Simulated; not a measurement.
# C2H8BCl2N: one molecule under many settings, part 2 of 2

Gaussian basis; the settings change from run to run. Earlier steps stand in the parts before.

### Step 8. r2SCAN50/def2-mTZVP

Options: multiplicity 3, atoms shaken by 0.08 Å, finite nuclei, D3(BJ) dispersion.

File in.yaml:

```yaml
crystal:
  periodic: [false, false, false]
  atoms:
    - {symbol: C, position_ang: [0.718996, 1.288823, -1.390897]}
    - {symbol: N, position_ang: [0.358240, -0.161636, -0.789269]}
    - {symbol: B, position_ang: [-0.289349, 0.049309, 0.719423]}
    - {symbol: C, position_ang: [-0.759047, -1.552962, 1.205686]}
    - {symbol: Cl, position_ang: [0.895398, 0.930721, 1.967207]}
    - {symbol: Cl, position_ang: [-1.960655, 1.040247, 0.415122]}
    - {symbol: H, position_ang: [-0.137671, 1.972609, -1.471465]}
    - {symbol: H, position_ang: [1.422225, 1.778409, -0.584159]}
    - {symbol: H, position_ang: [1.261554, 1.092181, -2.291669]}
    - {symbol: H, position_ang: [-0.284656, -0.435992, -1.322887]}
    - {symbol: H, position_ang: [1.127262, -0.706895, -0.554636]}
    - {symbol: H, position_ang: [-1.337384, -2.052476, 0.487836]}
    - {symbol: H, position_ang: [-1.279444, -1.525286, 2.144023]}
    - {symbol: H, position_ang: [0.279610, -2.054582, 1.067804]}
basis:
  gaussian: {orbitals: def2-mTZVP, nuclear_model: gaussian}
magnetization: {spin_polarized: true, initial_magnetization: 2}
hamiltonian: {xc: {name: r2SCAN50}, dispersion: d3bj}
```

Launch:

```bash
> dft run in.yaml --threads 4 --pin off --events-out ev --progress --plain --max-ram 11315MiB
```

The program printed:

```text
Warning: the engine holds no damping parameters fitted to this dispersion correction and functional, so the run takes those fitted to r2scan50 beside the three-body term, which d3bj leaves out (hamiltonian.dispersion, under Limitations)
Functional definition: r2SCAN50
  name "r2SCAN50"
  cite "Bursch, Neugebauer, Ehlert & Grimme, J. Chem. Phys. 156, 134105 (2022) doi:10.1063/5.0086040"
  cite "Furness, Kaplan, Ning, Perdew & Sun, J. Phys. Chem. Lett. 11, 8208 (2020) doi:10.1021/acs.jpclett.0c02405"
  cite "Furness, Kaplan, Ning, Perdew & Sun, J. Phys. Chem. Lett. 11, 9248 (2020) doi:10.1021/acs.jpclett.0c03077"
  parent r2scan
  parameter a = 0.5
  parameter k0 = 0.174
  parameter k1 = 0.065
  parameter a1 = 4.9479
  exchange = (1 - a)*r2scan_x(k0 = k0, k1 = k1, a1 = a1) + a*exact_x
  correlation = r2scan_c
1341 factors; integrals over basis functions are off by at most 1.1e-3 eV
mean field evaluation 1: about -29395.1138 eV, gradient 4.7e1 eV
mean field evaluation 2: about -29377.3336 eV, gradient 7.0e1 eV
mean field evaluation 4: about -29405.4935 eV, gradient 4.2e0 eV
mean field evaluation 8: about -29406.3170 eV, gradient 1.9e0 eV
mean field evaluation 16: about -29407.0261 eV, gradient 3.9e-1 eV
mean field evaluation 32: about -29405.9495 eV, gradient 6.6e0 eV
mean field -29407.02764188 eV, -1080.6883330400 hartree, gradient 4.4e-5 eV, S^2 2.011259; 6 other end points of the search recorded, 0 dependent functions left out
reference -29407.02765118 eV, -1080.6883333817 hartree; 34, 32 occupied and 110, 112 virtual orbitals, 1341 factors
Total energy: -29407.16951438 eV, -1080.6935467581 hartree
```

Wall time 15 s (4 threads of Arm Neoverse V2, shared host); peak memory 0.62 GiB.

⟨S²⟩ 2.011.

### Step 9. wB97X-V/def2-SVPD

Set apart from the defaults: charge -1, multiplicity 2, density fitting with cc-pVTZ-jkfit.

File in.yaml:

```yaml
crystal:
  periodic: [false, false, false]
  atoms:
    - {symbol: C, position_ang: [0.748932, 1.290382, -1.293223]}
    - {symbol: N, position_ang: [0.355453, 0.000732, -0.694425]}
    - {symbol: B, position_ang: [-0.383169, 0.031123, 0.753553]}
    - {symbol: C, position_ang: [-0.699585, -1.467973, 1.174910]}
    - {symbol: Cl, position_ang: [0.825643, 0.858529, 1.889067]}
    - {symbol: Cl, position_ang: [-1.913269, 1.042807, 0.487908]}
    - {symbol: H, position_ang: [-0.146053, 1.896620, -1.411702]}
    - {symbol: H, position_ang: [1.428551, 1.789930, -0.606836]}
    - {symbol: H, position_ang: [1.230950, 1.129737, -2.257520]}
    - {symbol: H, position_ang: [-0.277250, -0.491132, -1.322180]}
    - {symbol: H, position_ang: [1.176754, -0.589477, -0.578511]}
    - {symbol: H, position_ang: [-1.370928, -1.966655, 0.466793]}
    - {symbol: H, position_ang: [-1.197461, -1.481011, 2.146326]}
    - {symbol: H, position_ang: [0.208634, -2.072912, 1.274940]}
basis:
  gaussian: {orbitals: def2-SVPD, fitting: {mean_field: cc-pVTZ-jkfit}}
total_charge: -1
magnetization: {spin_polarized: true, initial_magnetization: 1}
hamiltonian: {xc: {name: wB97X-V}}
output: {forces: true}
```

Same command.

The program printed:

```text
Functional definition: wB97X-V
  name "wB97X-V"
  cite "Mardirossian & Head-Gordon, Phys. Chem. Chem. Phys. 16, 9904 (2014) doi:10.1039/C3CP54374A"
  cite "Becke, J. Chem. Phys. 107, 8554 (1997) doi:10.1063/1.475007"
  cite "Vydrov & Van Voorhis, J. Chem. Phys. 133, 244103 (2010) doi:10.1063/1.3521275"
  parameter omega = 0.3/bohr
  parameter cx = 0.167
  parameter cx1 = 0.603
  parameter cx2 = 1.194
  parameter css0 = 0.556
  parameter css1 = -0.257
  parameter cos0 = 1.219
  parameter cos1 = -1.850
  parameter b = 6.0
  parameter c = 0.01
  exchange = spin_sum(e_x_unif_sr(omega)*poly(b97_u_x, 1 - cx, cx1, cx2)) + cx*exact_x_sr(omega) + exact_x_lr(omega)
  correlation = spin_sum(e_c_pw_same_spin*poly(b97_u_same, css0, css1))
      + integral(e_c_pw_opposite_spin*poly(b97_u_opposite, cos0, cos1)) + vv10(b, c)
798 factors; integrals over basis functions are off by at most 1.9e-1 eV
798 factors; integrals over basis functions are off by at most 2.6e-4 eV
mean field evaluation 1: about -29400.5700 eV, gradient 2.2e1 eV
mean field evaluation 2: about -29402.5570 eV, gradient 1.4e1 eV
mean field evaluation 4: about -29403.6141 eV, gradient 1.1e0 eV
mean field evaluation 8: about -29403.6533 eV, gradient 1.1e-1 eV
mean field evaluation 16: about -29403.6545 eV, gradient 1.7e-3 eV
mean field evaluation 32: about -29402.8903 eV, gradient 2.8e0 eV
mean field -29403.65452738 eV, -1080.5643733683 hartree, gradient 5.0e-5 eV, S^2 0.750484; 6 other end points of the search recorded, 0 dependent functions left out
the calculation of the forces begins
reference -29403.65453025 eV, -1080.5643734739 hartree; 34, 33 occupied and 164, 165 virtual orbitals, 798 factors
Total energy: -29403.65453025 eV, -1080.5643734739 hartree
Atom 0 at     0.748932     1.290382    -1.293223 Å, force    -0.121947    -0.201798     0.211662 eV/Å
Atom 1 at     0.355453     0.000732    -0.694425 Å, force    -0.456765     1.114392     1.040199 eV/Å
Atom 2 at    -0.383169     0.031123     0.753553 Å, force     0.575707    -0.513253    -1.193044 eV/Å
Atom 3 at    -0.699585    -1.467973     1.174910 Å, force    -0.098507     0.027896     0.196246 eV/Å
Atom 4 at     0.825643     0.858529     1.889067 Å, force     0.153025     0.282369     0.519076 eV/Å
Atom 5 at    -1.913269     1.042807     0.487908 Å, force    -0.478057     0.324848     0.196322 eV/Å
Atom 6 at    -0.146053     1.896620    -1.411702 Å, force    -0.254708     0.195577    -0.092015 eV/Å
Atom 7 at     1.428551     1.789930    -0.606836 Å, force     0.242959     0.161764     0.162384 eV/Å
Atom 8 at     1.230950     1.129737    -2.257520 Å, force     0.139709    -0.163047    -0.294859 eV/Å
Atom 9 at    -0.277250    -0.491132    -1.322180 Å, force    -0.351194    -0.528085    -0.676810 eV/Å
Atom 10 at     1.176754    -0.589477    -0.578511 Å, force     0.694066    -0.598711    -0.142166 eV/Å
Atom 11 at    -1.370928    -1.966655     0.466793 Å, force    -0.102999    -0.075959    -0.259750 eV/Å
Atom 12 at    -1.197461    -1.481011     2.146326 Å, force    -0.202747     0.074415     0.406038 eV/Å
Atom 13 at     0.208634    -2.072912     1.274940 Å, force     0.261458    -0.100410    -0.073283 eV/Å
Dipole moment:    -0.048291     0.558507     0.168067 e Å
```

Run time: 28 s. Hardware: 4 threads of Arm Neoverse V2, shared host; peak memory 1.1 GiB.

Largest force 1.591 eV/Å, ⟨S²⟩ 0.750.

### Step 10. B3LYP5/def2-TZVP

Set apart from the defaults: coordinates scaled by 0.96, a point charge of -1.00 e beside it.

File in.yaml:

```yaml
crystal:
  periodic: [false, false, false]
  atoms:
    - {symbol: C, position_ang: [0.718975, 1.238766, -1.241494]}
    - {symbol: N, position_ang: [0.341235, 0.000703, -0.666648]}
    - {symbol: B, position_ang: [-0.367842, 0.029878, 0.723411]}
    - {symbol: C, position_ang: [-0.671602, -1.409254, 1.127914]}
    - {symbol: Cl, position_ang: [0.792617, 0.824188, 1.813504]}
    - {symbol: Cl, position_ang: [-1.836738, 1.001095, 0.468392]}
    - {symbol: H, position_ang: [-0.140211, 1.820755, -1.355233]}
    - {symbol: H, position_ang: [1.371409, 1.718332, -0.582563]}
    - {symbol: H, position_ang: [1.181712, 1.084547, -2.167219]}
    - {symbol: H, position_ang: [-0.266160, -0.471487, -1.269293]}
    - {symbol: H, position_ang: [1.129684, -0.565898, -0.555370]}
    - {symbol: H, position_ang: [-1.316091, -1.887989, 0.448121]}
    - {symbol: H, position_ang: [-1.149563, -1.421770, 2.060473]}
    - {symbol: H, position_ang: [0.200288, -1.989996, 1.223942]}
basis:
  gaussian: {orbitals: def2-TZVP, point_charges: [{charge: -1.00, position_ang: [4.549, -0.140, 0.110]}]}
hamiltonian: {xc: {name: B3LYP5}}
output: {forces: true}
```

Launched as before.

The program printed:

```text
Functional definition: B3LYP5
  name "B3LYP5"
  cite "Stephens, Devlin, Chabalowski & Frisch, J. Phys. Chem. 98, 11623 (1994) doi:10.1021/j100096a001"
  cite "Becke, Phys. Rev. A 38, 3098 (1988) doi:10.1103/PhysRevA.38.3098"
  cite "Lee, Yang & Parr, Phys. Rev. B 37, 785 (1988) doi:10.1103/PhysRevB.37.785"
  cite "Vosko, Wilk & Nusair, Can. J. Phys. 58, 1200 (1980) doi:10.1139/p80-159"
  parameter a0 = 0.2
  parameter ax = 0.72
  parameter ac = 0.81
  exchange = (1 - a0 - ax)*slater_x + ax*b88_x + a0*exact_x
  correlation = (1 - ac)*vwn5_c + ac*lyp_c
1562 factors; their error is unknown
mean field evaluation 1: about -29402.2075 eV, gradient 8.1e1 eV
mean field evaluation 2: about -29392.4482 eV, gradient 1.0e2 eV
mean field evaluation 4: about -29415.8786 eV, gradient 5.6e0 eV
mean field evaluation 8: about -29415.9525 eV, gradient 4.5e-2 eV
mean field evaluation 16: about -29415.9898 eV, gradient 3.8e-4 eV
mean field -29415.98980100 eV, -1081.0176863128 hartree, gradient 3.8e-5 eV, S^2 0.000000; 0 other end points of the search recorded, 0 dependent functions left out
the calculation of the forces begins
reference -29415.99008598 eV, -1081.0176967856 hartree; 33, 33 occupied and 213, 213 virtual orbitals, 1562 factors
Total energy: -29415.99008598 eV, -1081.0176967856 hartree
Atom 0 at     0.718975     1.238766    -1.241494 Å, force     0.266905     0.607628    -0.382899 eV/Å
Atom 1 at     0.341235     0.000703    -0.666648 Å, force    -0.322463    -0.105725     0.473501 eV/Å
Atom 2 at    -0.367842     0.029878     0.723411 Å, force     0.616501     0.149620     0.011297 eV/Å
Atom 3 at    -0.671602    -1.409254     1.127914 Å, force    -0.105011    -0.396510     0.085014 eV/Å
Atom 4 at     0.792617     0.824188     1.813504 Å, force     1.061971     0.853053     1.474115 eV/Å
Atom 5 at    -1.836738     1.001095     0.468392 Å, force    -2.226921     1.223692    -0.207113 eV/Å
Atom 6 at    -0.140211     1.820755    -1.355233 Å, force    -1.322383     1.019186    -0.279635 eV/Å
Atom 7 at     1.371409     1.718332    -0.582563 Å, force     1.176494     0.788737     0.880673 eV/Å
Atom 8 at     1.181712     1.084547    -2.167219 Å, force     0.827017    -0.152732    -1.431052 eV/Å
Atom 9 at    -0.266160    -0.471487    -1.269293 Å, force    -1.206076    -1.026726    -1.254842 eV/Å
Atom 10 at     1.129684    -0.565898    -0.555370 Å, force     1.941946    -1.172334     0.270014 eV/Å
Atom 11 at    -1.316091    -1.887989     0.448121 Å, force    -1.024418    -0.808825    -1.065671 eV/Å
Atom 12 at    -1.149563    -1.421770     2.060473 Å, force    -0.769229    -0.070626     1.484586 eV/Å
Atom 13 at     0.200288    -1.989996     1.223942 Å, force     1.325836    -0.870422     0.135170 eV/Å
Dipole moment:     0.884773    -0.380029    -1.052381 e Å
```

It took 5.5 s on 4 threads of Arm Neoverse V2, shared host; peak memory 0.81 GiB.

Largest force 2.549 eV/Å, dipole 6.85 D.

### Step 11. The runs in one table

```csv
level,charge,multiplicity,geometry,functions,energy (eV),time
BLYP/cc-pVTZ,0,1,relaxed,300,-29420.317,4.1 s
CCSD/6-31G,-1,2,relaxed,78,-29357.661,15 s
CAM-B3LYP/aug-cc-pVTZ,0,1,shaken,468,-29412.498,27 s
wB97X/aug-pcseg-2,0,1,relaxed,468,-29421.517,39 s
B3LYP/STO-3G,0,1,relaxed,46,-29093.182,2.2 s
SVWN5/cc-pVTZ,0,1,"relaxed, point charge",300,-29370.315,3.5 s
r2SCAN50/def2-mTZVP,0,3,shaken,144,-29407.170,15 s
wB97X-V/def2-SVPD,-1,2,relaxed,198,-29403.655,28 s
B3LYP5/def2-TZVP,0,1,"scaled, point charge",246,-29415.990,5.5 s
```

### Step 12. What came out

This closing draws on all 2 parts.

| quantity | value |
| --- | --- |
| runs | 9 |
| quickest | B3LYP/STO-3G, 2.2 s |
| slowest | wB97X/aug-pcseg-2, 39 s |
| spread of total energies, same state and geometry | 328.3 eV |
| dipole, same state and geometry | 5.93 to 7.45 D |

**Reading.** wB97X/aug-pcseg-2 took 18 times as long as B3LYP/STO-3G. The jobs differ in tasks and options as well as level. Total energies at one charge and spin differ by 328 eV between levels, so only differences within one level mean anything. At the PBE0-D4/def2-TZVP geometry and in the same state, the sound runs without point charges leave forces up to 1.97 eV/Å (B3LYP/STO-3G), against 21.8 eV/Å where the atoms were moved. At that geometry and state the dipole changes by 26 % between the lowest and highest value.
